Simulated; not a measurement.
TaTiCN: equation of state with r2SCAN

TaTiCN:

```xyz
4
Lattice="1.5466 0.8929 5.0848 -1.5466 0.8929 5.0848 0.0000 -1.7858 5.0848" Properties=species:S:1:pos:R:3 pbc="T T T"
Ta    0.0000    0.0000   11.3941
Ti    0.0000    0.0000    3.8806
N     0.0000    0.0000    7.6380
C     0.0000    0.0000   15.2231
```

The cell comes from a database or a generator and needn't be the stable form of this composition.

```yaml
Program: an electronic-structure code
Task: equation of state
Functional: r2SCAN
Potentials_or_basis: built-in PAW
Cutoff: 500 eV
Density_cutoff: 2000 eV
k_mesh: 10 × 10 × 10
Occupations: fermi-dirac, width 0.05 eV
Spin: no spin polarisation
```

The equilibrium volume is 10.40 Å³/atom, the bulk modulus at fixed shape and positions is 313 GPa and the pressure derivative of the bulk modulus is 4.2.

Energy against volume, from the lowest point:
| volume (Å³/atom) | energy (meV/atom) |
| --- | --- |
| 9.901 | 24.53 |
| 10.112 | 7.46 |
| 10.322 | 0.00 |
| 10.533 | 1.19 |
| 10.744 | 10.17 |
| 10.954 | 26.15 |
| 11.165 | 48.45 |


Caveat: the cell was scaled at fixed shape and fractional positions, which overstates the stiffness of a crystal with free parameters, most of all of layers and chains; the PAW data sets were made with another functional, which shifts forces and pressure a little. The run has no spin-orbit coupling, so splittings on Ta are missing.

A run of the r2SCAN equation of state behind this (4 atoms in its input) took 3 min on 2 threads of Arm Neoverse N1. The host was shared with other jobs. The program was a development build.
